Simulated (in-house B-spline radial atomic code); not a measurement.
# Ds⁴¹⁺: binding energies from hole states

How tightly is each shell of Ds⁴¹⁺ bound, and how much do the other electrons relax when one leaves?

Method: Dirac-Hartree-Fock, average of configuration, Fermi nucleus, basis-set limit. Code: in-house B-spline radial atomic code version 1.

### Step 1. The system

```
element       : darmstadtium (Z = 110)
charge        : +41
electrons     : 69
configuration : [Xe] 4f14 5d1
Hamiltonian   : Dirac-Coulomb
nucleus       : Fermi, rms radius 6.052 fm
```

Outer shells as boxes (Hund's rule):

[Xe] 4f14 5d1
```
[Xe] core
4f [↑↓][↑↓][↑↓][↑↓][↑↓][↑↓][↑↓]
5d [↑ ][  ][  ][  ][  ]
```

The boxes draw the filling by Hund's rule, which heavy ions in jj coupling don't follow; these runs average over all states of the configuration.

The run's settings:

```ini
Z = 110
electrons = 69.0
configuration = [Xe] 4f14 5d1
hamiltonian = dirac
method = hf
spin_polarised = False
nucleus = fermi
rms_radius = 6.0522139476378785
mass_number = 282
atomic_mass = 282.166174
speed_of_light = 137.035999084
```

From the earlier run of the reference: total energy -44189.604822 hartree. Levels, eight at most:

```tsv
orbital	occupation	energy (eV)	<r> (bohr)
4d5/2	6	-2831.07	0.2724
4f5/2	6	-2347.29	0.2504
4f7/2	8	-2313.14	0.2553
5s1/2	2	-2015.66	0.4464
5p1/2	2	-1897.20	0.4500
5p3/2	4	-1665.25	0.5100
5d3/2	0.4	-1501.56	0.5199
5d5/2	0.6	-1463.59	0.5352
```

### Step 2. The 4f5/2 hole

In configurations, a minus sign after the shell means j = l − 1/2 and a plus sign j = l + 1/2; the count of electrons follows.

Changes to the settings of step 1:

```diff
@@ -1,4 +1,4 @@
 Z = 110
-electrons = 69.0
-configuration = [Xe] 4f14 5d1
+electrons = 68.0
+configuration = 1s2 2s2 2p6 3s2 3p6 3d10 4s2 4p6 4d10 4f-5 4f+8 5s2 5p6 5d1
 hamiltonian = dirac
```

The program writes no log. Results of the run, from its result record (rounded, main fields):

```text
{
  "status": "converged",
  "iterations": 9,
  "energy [hartree]": {"total": -44103.5764941, "kinetic": 61986.1879636, "nuclear": -117213.58275, "coulomb": 11709.0979204, "exact_exchange": -585.279628041},
  "breit [hartree]": {"gaunt": 81.96313, "retardation": -8.308806, "frequency_dependence": -2.363153},
  "qed [hartree]": {"self_energy": 78.66821, "uehling": -27.08626, "wichmann_kroll": 1.694188},
  "recoil [hartree]": 0.04297182,
  "total_with_corrections [hartree]": -43978.9662193,
  "orbitals [hartree, bohr; first row names the columns]": [
    ["name", "occ", "eps", "<r>"],
    ["1s1/2", 2.0, -6790.844, 0.010168],
    ["2s1/2", 2.0, -1421.3862, 0.041703],
    ["2p1/2", 2.0, -1382.5685, 0.032584],
    ["2p3/2", 4.0, -1022.7293, 0.04557],
    ["3s1/2", 2.0, -423.69405, 0.11005],
    ["3p1/2", 2.0, -405.35228, 0.10199],
    ["3p3/2", 4.0, -317.7905, 0.12489],
    ["3d3/2", 4.0, -289.67518, 0.10666],
    ["3d5/2", 6.0, -274.53768, 0.113],
    ["4s1/2", 2.0, -159.5427, 0.23442],
    ["4p1/2", 2.0, -150.61453, 0.23005],
    ["4p3/2", 4.0, -125.03277, 0.26937],
    ["4d3/2", 4.0, -111.15907, 0.26056],
    ["4d5/2", 6.0, -106.99533, 0.27093],
    ["4f5/2", 5.0, -89.318082, 0.24848],
    ["4f7/2", 8.0, -88.104308, 0.25325],
    ["5s1/2", 2.0, -76.292781, 0.44311],
    ["5p1/2", 2.0, -71.91502, 0.44636],
    ["5p3/2", 4.0, -63.213869, 0.50529],
    ["5d3/2", 0.4, -57.165222, 0.51411],
    ["5d5/2", 0.6, -55.743824, 0.52904]
  ],
  "sum_r [bohr^k]": {"-1": 1066.318, "1": 14.64526, "2": 4.953695},
  "energy_minus_base [hartree]": 86.0283281,
  "energy_minus_base_with_corrections [hartree]": 85.9927802
}
```

It took 1.5 s on 1 thread, shared host.

energy_minus_base is the energy less that of the reference run.

### Step 3. The 4f7/2 hole

Changes to the settings of step 2:

```diff
@@ -2,3 +2,3 @@
 electrons = 68.0
-configuration = 1s2 2s2 2p6 3s2 3p6 3d10 4s2 4p6 4d10 4f-5 4f+8 5s2 5p6 5d1
+configuration = 1s2 2s2 2p6 3s2 3p6 3d10 4s2 4p6 4d10 4f-6 4f+7 5s2 5p6 5d1
 hamiltonian = dirac
```

Main fields:

```text
{
  "status": "converged",
  "iterations": 9,
  "energy [hartree]": {"total": -44104.8193057, "kinetic": 61989.7089122, "nuclear": -117220.763342, "coulomb": 11711.5898172, "exact_exchange": -585.354693352},
  "breit [hartree]": {"gaunt": 81.99066, "retardation": -8.308822, "frequency_dependence": -2.362394},
  "qed [hartree]": {"self_energy": 78.66358, "uehling": -27.08608, "wichmann_kroll": 1.694176},
  "recoil [hartree]": 0.04296842,
  "total_with_corrections [hartree]": -43980.1852118,
  "orbitals [hartree, bohr; first row names the columns]": [
    ["name", "occ", "eps", "<r>"],
    ["1s1/2", 2.0, -6790.7768, 0.010168],
    ["2s1/2", 2.0, -1421.316, 0.041703],
    ["2p1/2", 2.0, -1382.5005, 0.032584],
    ["2p3/2", 4.0, -1022.6568, 0.04557],
    ["3s1/2", 2.0, -423.63532, 0.11005],
    ["3p1/2", 2.0, -405.34711, 0.10201],
    ["3p3/2", 4.0, -317.69707, 0.12488],
    ["3d3/2", 4.0, -289.73552, 0.10671],
    ["3d5/2", 6.0, -274.39357, 0.11297],
    ["4s1/2", 2.0, -159.51837, 0.23445],
    ["4p1/2", 2.0, -150.69024, 0.23006],
    ["4p3/2", 4.0, -124.97431, 0.26942],
    ["4d3/2", 4.0, -111.3083, 0.26048],
    ["4d5/2", 6.0, -106.8697, 0.27106],
    ["4f5/2", 6.0, -89.358393, 0.24848],
    ["4f7/2", 7.0, -88.036656, 0.25335],
    ["5s1/2", 2.0, -76.286195, 0.44315],
    ["5p1/2", 2.0, -71.922349, 0.44633],
    ["5p3/2", 4.0, -63.204107, 0.50536],
    ["5d3/2", 0.4, -57.175684, 0.51405],
    ["5d5/2", 0.6, -55.728711, 0.52915]
  ],
  "sum_r [bohr^k]": {"-1": 1066.383, "1": 14.64231, "2": 4.952359},
  "energy_minus_base [hartree]": 84.7855164,
  "energy_minus_base_with_corrections [hartree]": 84.7737878
}
```

Run time: 1.5 s. Hardware: 1 thread, shared host.

### Step 4. The 5s hole

Changes to the settings of step 3:

```diff
@@ -2,3 +2,3 @@
 electrons = 68.0
-configuration = 1s2 2s2 2p6 3s2 3p6 3d10 4s2 4p6 4d10 4f-6 4f+7 5s2 5p6 5d1
+configuration = 1s2 2s2 2p6 3s2 3p6 3d10 4s2 4p6 4d10 4f14 5s1 5p6 5d1
 hamiltonian = dirac
```

Main fields:

```text
{
  "status": "converged",
  "iterations": 9,
  "energy [hartree]": {"total": -44115.5654396, "kinetic": 61959.793905, "nuclear": -117259.466258, "coulomb": 11771.5912675, "exact_exchange": -587.484353648},
  "breit [hartree]": {"gaunt": 81.90369, "retardation": -8.29813, "frequency_dependence": -2.363207},
  "qed [hartree]": {"self_energy": 78.53271, "uehling": -27.03784, "wichmann_kroll": 1.691433},
  "recoil [hartree]": 0.04292898,
  "total_with_corrections [hartree]": -43991.0938644,
  "orbitals [hartree, bohr; first row names the columns]": [
    ["name", "occ", "eps", "<r>"],
    ["1s1/2", 2.0, -6790.0331, 0.010168],
    ["2s1/2", 2.0, -1420.2974, 0.041701],
    ["2p1/2", 2.0, -1381.5665, 0.032581],
    ["2p3/2", 4.0, -1021.6412, 0.045565],
    ["3s1/2", 2.0, -422.4297, 0.11007],
    ["3p1/2", 2.0, -404.16419, 0.102],
    ["3p3/2", 4.0, -316.55972, 0.12492],
    ["3d3/2", 4.0, -288.54526, 0.10671],
    ["3d5/2", 6.0, -273.28755, 0.11302],
    ["4s1/2", 2.0, -158.59223, 0.23511],
    ["4p1/2", 2.0, -149.77295, 0.23052],
    ["4p3/2", 4.0, -124.24758, 0.26998],
    ["4d3/2", 4.0, -110.5065, 0.26131],
    ["4d5/2", 6.0, -106.21611, 0.27187],
    ["4f5/2", 6.0, -88.473505, 0.24977],
    ["4f7/2", 8.0, -87.212345, 0.25465],
    ["5s1/2", 1.0, -76.017066, 0.44437],
    ["5p1/2", 2.0, -71.424677, 0.44814],
    ["5p3/2", 4.0, -62.820329, 0.50779],
    ["5d3/2", 0.4, -56.887494, 0.51648],
    ["5d5/2", 0.6, -55.468325, 0.53156]
  ],
  "sum_r [bohr^k]": {"-1": 1066.734, "1": 14.50062, "2": 4.843395},
  "energy_minus_base [hartree]": 74.0393826,
  "energy_minus_base_with_corrections [hartree]": 73.8651351
}
```

It took 1.5 s on 1 thread, shared host.

### Step 5. The 5p1/2 hole

Changes to the settings of step 4:

```diff
@@ -2,3 +2,3 @@
 electrons = 68.0
-configuration = 1s2 2s2 2p6 3s2 3p6 3d10 4s2 4p6 4d10 4f14 5s1 5p6 5d1
+configuration = 1s2 2s2 2p6 3s2 3p6 3d10 4s2 4p6 4d10 4f14 5s2 5p-1 5p+4 5d1
 hamiltonian = dirac
```

Main fields:

```text
{
  "status": "converged",
  "iterations": 9,
  "energy [hartree]": {"total": -44119.9214405, "kinetic": 61965.735296, "nuclear": -117269.655735, "coulomb": 11772.0179417, "exact_exchange": -588.018942969},
  "breit [hartree]": {"gaunt": 81.85288, "retardation": -8.296531, "frequency_dependence": -2.367134},
  "qed [hartree]": {"self_energy": 78.62333, "uehling": -27.07008, "wichmann_kroll": 1.693002},
  "recoil [hartree]": 0.04304139,
  "total_with_corrections [hartree]": -43995.4429369,
  "orbitals [hartree, bohr; first row names the columns]": [
    ["name", "occ", "eps", "<r>"],
    ["1s1/2", 2.0, -6790.1402, 0.010168],
    ["2s1/2", 2.0, -1420.3468, 0.041699],
    ["2p1/2", 2.0, -1381.5513, 0.032582],
    ["2p3/2", 4.0, -1021.662, 0.045565],
    ["3s1/2", 2.0, -422.45775, 0.11005],
    ["3p1/2", 2.0, -404.12052, 0.10202],
    ["3p3/2", 4.0, -316.55893, 0.12491],
    ["3d3/2", 4.0, -288.52998, 0.10671],
    ["3d5/2", 6.0, -273.28214, 0.11301],
    ["4s1/2", 2.0, -158.63289, 0.23485],
    ["4p1/2", 2.0, -149.70101, 0.23079],
    ["4p3/2", 4.0, -124.25144, 0.27005],
    ["4d3/2", 4.0, -110.47357, 0.26123],
    ["4d5/2", 6.0, -106.21096, 0.27191],
    ["4f5/2", 6.0, -88.448685, 0.24973],
    ["4f7/2", 8.0, -87.20093, 0.25468],
    ["5s1/2", 2.0, -75.777727, 0.44478],
    ["5p1/2", 1.0, -71.643729, 0.4477],
    ["5p3/2", 4.0, -62.913042, 0.50733],
    ["5d3/2", 0.4, -56.780391, 0.51711],
    ["5d5/2", 0.6, -55.493634, 0.53136]
  ],
  "sum_r [bohr^k]": {"-1": 1066.827, "1": 14.49575, "2": 4.837559},
  "energy_minus_base [hartree]": 69.6833816,
  "energy_minus_base_with_corrections [hartree]": 69.5160626
}
```

It took 1.6 s on 1 thread, shared host.

### Step 6. The 5p3/2 hole

Changes to the settings of step 5:

```diff
@@ -2,3 +2,3 @@
 electrons = 68.0
-configuration = 1s2 2s2 2p6 3s2 3p6 3d10 4s2 4p6 4d10 4f14 5s2 5p-1 5p+4 5d1
+configuration = 1s2 2s2 2p6 3s2 3p6 3d10 4s2 4p6 4d10 4f14 5s2 5p-2 5p+3 5d1
 hamiltonian = dirac
```

Main fields:

```text
{
  "status": "converged",
  "iterations": 9,
  "energy [hartree]": {"total": -44128.432646, "kinetic": 62003.3772398, "nuclear": -117329.407276, "coulomb": 11786.1086499, "exact_exchange": -588.51126009},
  "breit [hartree]": {"gaunt": 81.92904, "retardation": -8.296329, "frequency_dependence": -2.349332},
  "qed [hartree]": {"self_energy": 78.6361, "uehling": -27.08375, "wichmann_kroll": 1.693999},
  "recoil [hartree]": 0.04292168,
  "total_with_corrections [hartree]": -44003.8599951,
  "orbitals [hartree, bohr; first row names the columns]": [
    ["name", "occ", "eps", "<r>"],
    ["1s1/2", 2.0, -6789.7338, 0.010168],
    ["2s1/2", 2.0, -1420.0765, 0.0417],
    ["2p1/2", 2.0, -1381.3207, 0.032581],
    ["2p3/2", 4.0, -1021.3875, 0.045566],
    ["3s1/2", 2.0, -422.22318, 0.11006],
    ["3p1/2", 2.0, -403.93478, 0.10201],
    ["3p3/2", 4.0, -316.31724, 0.12493],
    ["3d3/2", 4.0, -288.31311, 0.10672],
    ["3d5/2", 6.0, -273.05147, 0.11302],
    ["4s1/2", 2.0, -158.42475, 0.23493],
    ["4p1/2", 2.0, -149.57332, 0.23056],
    ["4p3/2", 4.0, -124.03623, 0.27051],
    ["4d3/2", 4.0, -110.31091, 0.26145],
    ["4d5/2", 6.0, -106.01572, 0.27203],
    ["4f5/2", 6.0, -88.270401, 0.24992],
    ["4f7/2", 8.0, -87.006141, 0.25479],
    ["5s1/2", 2.0, -75.69783, 0.44468],
    ["5p1/2", 2.0, -71.43617, 0.44826],
    ["5p3/2", 3.0, -62.846768, 0.50733],
    ["5d3/2", 0.4, -56.810718, 0.51689],
    ["5d5/2", 0.6, -55.323223, 0.53221]
  ],
  "sum_r [bohr^k]": {"-1": 1067.371, "1": 14.44282, "2": 4.779903},
  "energy_minus_base [hartree]": 61.1721762,
  "energy_minus_base_with_corrections [hartree]": 61.0990045
}
```

It took 1.6 s on 1 thread, shared host.

### Step 7. The 5d hole

Changes to the settings of step 6:

```diff
@@ -2,3 +2,3 @@
 electrons = 68.0
-configuration = 1s2 2s2 2p6 3s2 3p6 3d10 4s2 4p6 4d10 4f14 5s2 5p-2 5p+3 5d1
+configuration = 1s2 2s2 2p6 3s2 3p6 3d10 4s2 4p6 4d10 4f14 5s2 5p6
 hamiltonian = dirac
```

Main fields:

```text
{
  "status": "converged",
  "iterations": 9,
  "energy [hartree]": {"total": -44135.2824246, "kinetic": 62012.7840686, "nuclear": -117348.689089, "coulomb": 11791.0955865, "exact_exchange": -590.472990619},
  "breit [hartree]": {"gaunt": 81.96924, "retardation": -8.304327, "frequency_dependence": -2.360796},
  "qed [hartree]": {"self_energy": 78.65252, "uehling": -27.08355, "wichmann_kroll": 1.694017},
  "recoil [hartree]": 0.04295092,
  "total_with_corrections [hartree]": -44010.6723762,
  "orbitals [hartree, bohr; first row names the columns]": [
    ["name", "occ", "eps", "<r>"],
    ["1s1/2", 2.0, -6789.5862, 0.010168],
    ["2s1/2", 2.0, -1420.0213, 0.041701],
    ["2p1/2", 2.0, -1381.235, 0.032582],
    ["2p3/2", 4.0, -1021.3449, 0.045566],
    ["3s1/2", 2.0, -422.19221, 0.11006],
    ["3p1/2", 2.0, -403.89214, 0.10201],
    ["3p3/2", 4.0, -316.29189, 0.12492],
    ["3d3/2", 4.0, -288.26895, 0.10672],
    ["3d5/2", 6.0, -273.01197, 0.11302],
    ["4s1/2", 2.0, -158.39763, 0.2349],
    ["4p1/2", 2.0, -149.52238, 0.23057],
    ["4p3/2", 4.0, -124.02082, 0.27019],
    ["4d3/2", 4.0, -110.25178, 0.26148],
    ["4d5/2", 6.0, -105.96719, 0.27207],
    ["4f5/2", 6.0, -88.219932, 0.24992],
    ["4f7/2", 8.0, -86.960414, 0.25481],
    ["5s1/2", 2.0, -75.763866, 0.44495],
    ["5p1/2", 2.0, -71.383345, 0.44832],
    ["5p3/2", 4.0, -62.770182, 0.50776]
  ],
  "sum_r [bohr^k]": {"-1": 1067.546, "1": 14.42556, "2": 4.757709},
  "energy_minus_base [hartree]": 54.3223976,
  "energy_minus_base_with_corrections [hartree]": 54.2866233
}
```

Run time: 1.2 s. Hardware: 1 thread, shared host.

### Step 8. What the holes cost

| hole | ΔSCF (eV) | with Breit, QED, recoil (eV) | −ε of the parent (eV) | −ε less ΔSCF (eV) |
| --- | --- | --- | --- | --- |
| 4f5/2 | 2340.95 | 2339.98 | 2347.29 | 6.34 |
| 4f7/2 | 2307.13 | 2306.81 | 2313.14 | 6.01 |
| 5s | 2014.71 | 2009.97 | 2015.66 | 0.94 |
| 5p1/2 | 1896.18 | 1891.63 | 1897.20 | 1.02 |
| 5p3/2 | 1664.58 | 1662.59 | 1665.25 | 0.67 |
| 5d | 1478.19 | 1477.21 | - | - |

Relaxation of the remaining electrons brings each binding energy under −ε, by 6.3 eV for 4f5/2 and 0.67 eV for 5p3/2. The spin-orbit splitting of the 4f hole is 33.17 eV with those corrections. A dash stands where an open shell is averaged over j, so that no single parent level belongs to the hole. Values are for the free ion, measured from the vacuum level.
